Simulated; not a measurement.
# ScB2: varying the input, part 2 of 2

Aim: change settings of a sound input for ScB2 at random, sound and unsound, see how each run ends, and step back from each failure until it runs.

DFT PBE, scalar-relativistic, plane waves, PAW for the reference; the trials change it, as their inputs show. The steps go on from the part before.

These settings were drawn at random to show what each does; none of the numbers is a converged property of the crystal.

The input of step 2, to which the differences refer:

```yaml
crystal:
  lattice:
    - [3.1499999905, 0.0, 0.0]
    - [-1.5749999953, 2.7279800137, 0.0]
    - [0.0, 0.0, 3.52]
  atoms:
    - { symbol: Sc, position: [0.0, 0.0, 0.0] }
    - { symbol: B, position: [0.3333333333, 0.6666666667, 0.5] }
    - { symbol: B, position: [0.6666666667, 0.3333333333, 0.5] }
basis:
  ecutwfc: 420
kpoints:
  mp_grid: { grid: [6, 6, 4] }
hamiltonian:
  xc: pbe
scf:
  occupations: { method: gaussian, width: 0.1 }
output:
  forces: true
  stress: true
  eigenvalues: true
```

## Step 6: Trial 4

input.yaml, as its differences from that of step 2:

```diff
@@ -9,4 +9,3 @@
     - { symbol: B, position: [0.6666666667, 0.3333333333, 0.5] }
-basis:
-  ecutwfc: 420
+basis: {}
 kpoints:
@@ -17,2 +16,4 @@
   occupations: { method: gaussian, width: 0.1 }
+  max_iter: 30
+  convergence: { dr2_threshold: "1e-8 eV" }
 output:
```

The run is started by

```
> dft run input.yaml --threads 1 --pin off --max-ram 1331MiB --backend cpu --events-out ev --progress --plain --runs-dir out
```

Output (excerpt; [...] marks lines left out):

```text
Warning: output.stress: scf.convergence.dr2_threshold = 1e-8 eV is looser than the 3e-10 eV advised for a printed stress (1e-10 eV for each atom of the cell: 3). What an SCF threshold leaves in a stress goes as its square root, and in the free energy as the threshold itself, and one [...]
Warning: RAYON_NUM_THREADS=1 ignored (pool sized by the plan → 1); use --threads N
[...]
Pseudopotentials: kind: paw
Pseudopotential: Sc, paw, valence charge 11, recommended cutoff 420 eV (normal), Sc.paw
Pseudopotential: B, paw, valence charge 3, recommended cutoff 420 eV (normal), B.paw
Functional definition: PBE
[...]
Crystal: 3 atoms, lattice volume = 30.248 Å³
Basis set: ecut = 420 eV, 563 PW (Γ), exchange–correlation on 48×48×48 points (8 copies of the dense FFT grid, shifted against one another)
Bands: 13, of which v1, the nominal top of the filled ones, is band 9 counted from 1 (8 counted from 0)
Symmetry: 24 space group operations
Space group: P6/mmm (ITA 191), of the structure as read, at distance tolerance 3.1e-5 Å
k-points: 21 of 144
[...]
SCF iter   1: F=—  HF=-2450.180669 eV  |F-HF|=—  |Δ(HF+E_count)|=         —  Δρ=2.33e-3  dr2=2.54e-3  ethr=1.77e-3  ⟨swp⟩=4.2  Hψ=1307  notcnv=0
[...]
SCF iter   6: F=-2450.179631 eV  HF=-2450.179631 eV  |F-HF|=1.82e-11  |Δ(HF+E_count)|=  4.45e-10  Δρ=7.21e-7  dr2=7.43e-11  ethr=4.49e-11  ⟨swp⟩=2.7  Hψ=957  notcnv=0
[...]
SCF converged after 6 iterations
Free energy (F): -2450.179631 eV
[...]
E sigma→0 (E₀):  -2450.174917 eV
Entropy (-TS):   -0.009429 eV (-3.143 meV/atom)
Fermi energy:    11.905381 eV
[...]
--- Forces (eV/Å), atoms counted from 1 ---
  atom   1  Sc     0.00000000     0.00000000     0.00000000
  atom   2  B     -0.00000000    -0.00000000     0.00000000
  atom   3  B      0.00000000     0.00000000     0.00000000
[...]
--- Stress (GPa, compression-positive) ---
       -2.016167      -0.000000       0.000000
       -0.000000      -2.016167       0.000000
        0.000000       0.000000       1.300270
  P = ⅓ Tr σ = -0.9107 GPa (-9.107 kbar)
--- Band table (eV; the first three rows and the last of 21) ---
  k-point 0: bands = ["-36.2467", "-14.9634", "-14.6676", "-14.6676", "0.4427", "10.4603", "11.1461", "11.1461", "11.6367", "16.1109", "16.1109", "16.8685", "16.8685"]
[...]
```

Run time: 2.4 s. Hardware: 1 thread of an x86-64 CPU, shared host; peak memory 0.29 GiB.

The run converges in 6 SCF iterations on 21 irreducible k-points: the reference's energy to 0.01 meV per atom, pressure -0.91 GPa, no gap on the mesh. It warns that the typed SCF threshold is loose for the stress.

## Step 7: Trial 5

input.yaml

```yaml
crystal:
  lattice:
    - [3.1499999905, 0.0, 0.0]
    - [-1.5749999953, 2.7279800137, 0.0]
    - [0.0, 0.0, 3.52]
  atoms:
    - { symbol: Sc, position: [0.335, 0.273, 0.216] }
    - { symbol: B, position: [0.6683333333, 0.9396666667, 0.716] }
    - { symbol: B, position: [1.0016666667, 0.6063333333, 0.716] }
total_charge: -1
basis:
  ecutwfc: 420
kpoints:
  mp_grid: { grid: [3, 3, 1], shift: [0, 0, 0.5] }
hamiltonian:
  xc: pbe
  hubbard:
    sites: [{ species: Sc, l: d, u: 5.5, j: 0.39 }]
    projectors: ortho-atomic
scf:
  occupations: { method: gaussian, width: 0.1 }
  n_extra_bands: 0
  mixing: { preconditioner: kerker_dos }
  initial_density: { chi_scale: 0, normalization: atom }
  max_iter: 54
output:
  forces: true
  stress: true
  eigenvalues: true
```

The run is started by

```
> dft run input.yaml --threads 1 --pin off --max-ram 1331MiB --backend cpu --events-out ev --progress --plain --runs-dir out
```

Output:

```text
Error: inconsistent input (scf.n_extra_bands, scf.occupations.method): n_bands = 9 leaves no empty band above the 9 bands per channel that the deck's 18 electrons occupy, and the occupations search for the Fermi level (a smearing at a finite width, or tetrahedra): a level found among occupied bands alone can fill a metal as an insulator; raise scf.n_extra_bands until at least 10 bands are solved (omitted, it auto-derives to 13) (see scf.n_extra_bands in the input reference)
```

Run time: 0.21 s. Hardware: 1 thread, shared host; peak memory 0.08 GiB.

The program refuses the input.

## Step 8: Trial 5, with the band count set back

input.yaml, as its differences from that of step 7:

```diff
@@ -21,3 +21,2 @@
   occupations: { method: gaussian, width: 0.1 }
-  n_extra_bands: 0
   mixing: { preconditioner: kerker_dos }
```

The run is started by

```
> dft run input.yaml --threads 1 --pin off --max-ram 1331MiB --backend cpu --events-out ev --progress --plain --runs-dir out
```

Output (excerpt; [...] marks lines left out):

```text
Warning: RAYON_NUM_THREADS=1 ignored (pool sized by the plan → 1); use --threads N
[...]
Pseudopotentials: kind: paw
Pseudopotential: Sc, paw, valence charge 11, recommended cutoff 420 eV (normal), Sc.paw
Pseudopotential: B, paw, valence charge 3, recommended cutoff 420 eV (normal), B.paw
Functional definition: PBE
[...]
Crystal: 3 atoms, lattice volume = 30.248 Å³
Basis set: ecut = 420 eV, 563 PW (Γ), exchange–correlation on 48×48×48 points (8 copies of the dense FFT grid, shifted against one another)
Bands: 13, of which v1, the nominal top of the filled ones, is band 9 counted from 1 (8 counted from 0)
Symmetry: 24 space group operations
Space group: P6/mmm (ITA 191), of the structure as read, at distance tolerance 3.1e-5 Å
k-points: 3 of 9
[...]
SCF iter   1: F=—  HF=-2441.186871 eV  |F-HF|=—  |Δ(HF+E_count)|=         —  Δρ=1.83e-1  dr2=1.71e1  ethr=3.10e-3  ⟨swp⟩=4.3  Hψ=187  notcnv=0
[...]
SCF converged after 10 iterations
Free energy (F): -2434.719826 eV
[...]
E sigma→0 (E₀):  -2434.713557 eV
Entropy (-TS):   -0.012538 eV (-4.179 meV/atom)
Fermi energy:    14.416067 eV
[...]
--- DFT+U+J on-site energies (Liechtenstein; fll double counting; per corrected site; eV) ---
  site 0 (l=d): U=5.5000  J=0.3900  Tr N=2.0541  E_int=9.925943  E_dc=5.943135  E_U=3.982808
--- Forces (eV/Å), atoms counted from 1 ---
  atom   1  Sc     0.00000000    -0.00000000     0.00000000
  atom   2  B     -0.00000000    -0.00000000     0.00000000
  atom   3  B      0.00000000     0.00000000     0.00000000
[...]
--- Stress (GPa, compression-positive) ---
      -29.098660      -0.000000       0.000000
       -0.000000     -29.098660       0.000000
        0.000000       0.000000     -74.588628
  P = ⅓ Tr σ = -44.2620 GPa (-442.620 kbar)
--- Band table (eV) ---
  k-point 0: bands = ["-36.8407", "-15.9140", "-15.1326", "-15.1326", "1.7643", "6.1619", "12.4833", "12.4833", "14.4161", "14.4161", "15.3758", "15.3758", "16.6621"]
[...]
Occupation matrices written to <dir>
```

Run time: 2 s. Hardware: 1 thread of an x86-64 CPU, shared host; peak memory 0.28 GiB.

The run converges in 10 SCF iterations on 3 irreducible k-points: pressure -44.26 GPa (with the neutralising background of the charged cell), no gap on the mesh. It warns that the count of filled bands differs between k-points. Under a U the state reached may not be the lowest.

## Step 9: Trial 6

input.yaml

```yaml
crystal:
  lattice:
    - [3.1499999905, 0.0, 0.0]
    - [-1.5749999953, 2.7279800137, 0.0]
    - [0.0, 0.0, 3.52]
  atoms:
    - { symbol: Sc, position: [0.0, 0.0, 0.0], spin: 3.0 }
    - { symbol: B, position: [0.3333333333, 0.6666666667, 0.5] }
    - { symbol: B, position: [0.6666666667, 0.3333333333, 0.5] }
basis:
  ecutwfc: 420
  ecutrho_ratio: 0
kpoints:
  mp_grid: { grid: [3, 3, 2] }
hamiltonian:
  xc: pbe
  dispersion: d4
scf:
  occupations: { method: gaussian, width: 0.1 }
  lower_state_search: "off"
  max_iter: 80
  convergence: { dr2_threshold: "1e-11 eV" }
output:
  forces: true
  stress: true
  eigenvalues: true
  populations: true
magnetization:
  spin_polarized: true
  magnetic_field: 10
relax:
  adjacent_minimum: "off"
  constraints: [{ sites: [0, 1, 2] }]
```

The run is started by

```
> dft run input.yaml --threads 1 --pin off --max-ram 1331MiB --backend cpu --events-out ev --progress --plain --runs-dir out
```

Output:

```text
Error: invalid value for `basis.ecutrho_ratio`: must be in [1, 1024]; got 0
```

Run time: 0.4 s. Hardware: 1 thread, shared host; peak memory 0.08 GiB.

The program refuses the input.

## Step 10: Trial 6, with the density cutoff set back

input.yaml, as its differences from that of step 9:

```diff
@@ -11,3 +11,2 @@
   ecutwfc: 420
-  ecutrho_ratio: 0
 kpoints:
```

The run is started by

```
> dft run input.yaml --threads 1 --pin off --max-ram 1331MiB --backend cpu --events-out ev --progress --plain --runs-dir out
```

Output:

```text
Error: invalid value for `relax.constraints`: every degree of freedom is frozen — there is nothing to relax (a `cell:` block would make this a fixed-fractional-coordinate cell relaxation)
```

Run time: 0.25 s. Hardware: 1 thread, shared host; peak memory 0.09 GiB.

The program refuses the input.

## Step 11: Trial 6, with the task set back

input.yaml, as its differences from that of step 10:

```diff
@@ -29,4 +29 @@
   magnetic_field: 10
-relax:
-  adjacent_minimum: "off"
-  constraints: [{ sites: [0, 1, 2] }]
```

The run is started by

```
> dft run input.yaml --threads 1 --pin off --max-ram 1331MiB --backend cpu --events-out ev --progress --plain --runs-dir out
```

Output (excerpt; [...] marks lines left out):

```text
[...]
SCF converged after 19 iterations
Magnetization: 0.5496 μB (8.7748 up, 8.2252 down)
Absolute magnetization: 0.5604 μB (∫|ρ↑−ρ↓|, with the PAW one-centre terms)
Spin contamination: 0.0010 ħ² per cell (⟨S²⟩ above its minimum at these occupations)
Per-site moments (μB) at R_I (Å): [(0.22712463814033468, 1.043967333531885), (0.012135103108663704, 0.7501945037666392), (0.012135103108663661, 0.7501945037666392)]
Free energy (F): -2450.813197 eV
[...]
E sigma→0 (E₀):  -2450.805713 eV
Entropy (-TS):   -0.014969 eV (-4.990 meV/atom)
Fermi energy:    11.820836 eV
[...]
--- Forces (eV/Å), atoms counted from 1 ---
  atom   1  Sc     0.00000000    -0.00000000     0.00000000
  atom   2  B     -0.00000000    -0.00000000     0.00000000
  atom   3  B      0.00000000     0.00000000     0.00000000
[...]
--- Stress (GPa, compression-positive) ---
      -12.220564      -0.000000       0.000000
       -0.000000     -12.220564       0.000000
        0.000000       0.000000       3.315838
  P = ⅓ Tr σ = -7.0418 GPa (-70.418 kbar)
--- Band table (eV; the first three rows and the last of 12) ---
  k-point 0 ↑: bands = ["-36.1556", "-14.8643", "-14.6043", "-14.6043", "0.3165", "10.3625", "11.0541", "11.0541", "11.4144", "16.2002", "16.2002", "16.8140", "16.8140", "18.4431"]
[...]
--- Löwdin populations: 3 sites ---
  site symbol       q [e]    m [muB]
     0     Sc     10.1455     0.4423
     1      B      3.4133     0.0484
     2      B      3.4133     0.0484
  spilling = 0.001643 (of n_electrons = 17.000000)
```

It took 5 s on 1 thread of an x86-64 CPU, shared host; peak memory 0.28 GiB.

The run converges in 19 SCF iterations on 6 irreducible k-points: pressure -7.04 GPa, no gap on the mesh, cell moment 0.55 μB.

## Step 12: The trials side by side

The summary covers parts 1 to 2.

| trial | keys drawn | first outcome | set back | last run, energy against the reference (per atom) | its CPU time |
| --- | --- | --- | --- | --- | --- |
| 1 | the structure, the SCF limits, the k-points, the occupations | converged | none | 58.6 meV | 1.7 s |
| 2 | the structure, the wavefunction cutoff, the k-points, the potentials, the spin settings | converged | none | n/a | 9.9 s |
| 3 | the k-points | converged | none | 889 meV | 1.2 s |
| 4 | the wavefunction cutoff, the SCF limits | converged | none | 0.00 meV | 1.6 s |
| 5 | the Hubbard term, the band count, the structure, the charge, the k-points, the mixing | refused | the band count | n/a | 1.5 s |
| 6 | the dispersion correction, the SCF limits, the k-points, the density cutoff, the spin settings, the task | refused | the density cutoff, the task | n/a | 3.6 s |

Of the 6 drawn inputs in this table 4 converged at once. Energies (at zero smearing) are compared only where functional, U, dispersion, potentials, charge, fields and number of atoms are the reference's. The inputs are trials, many of them unsound on purpose. Their numbers show the effect of the settings and aren't properties of the material.
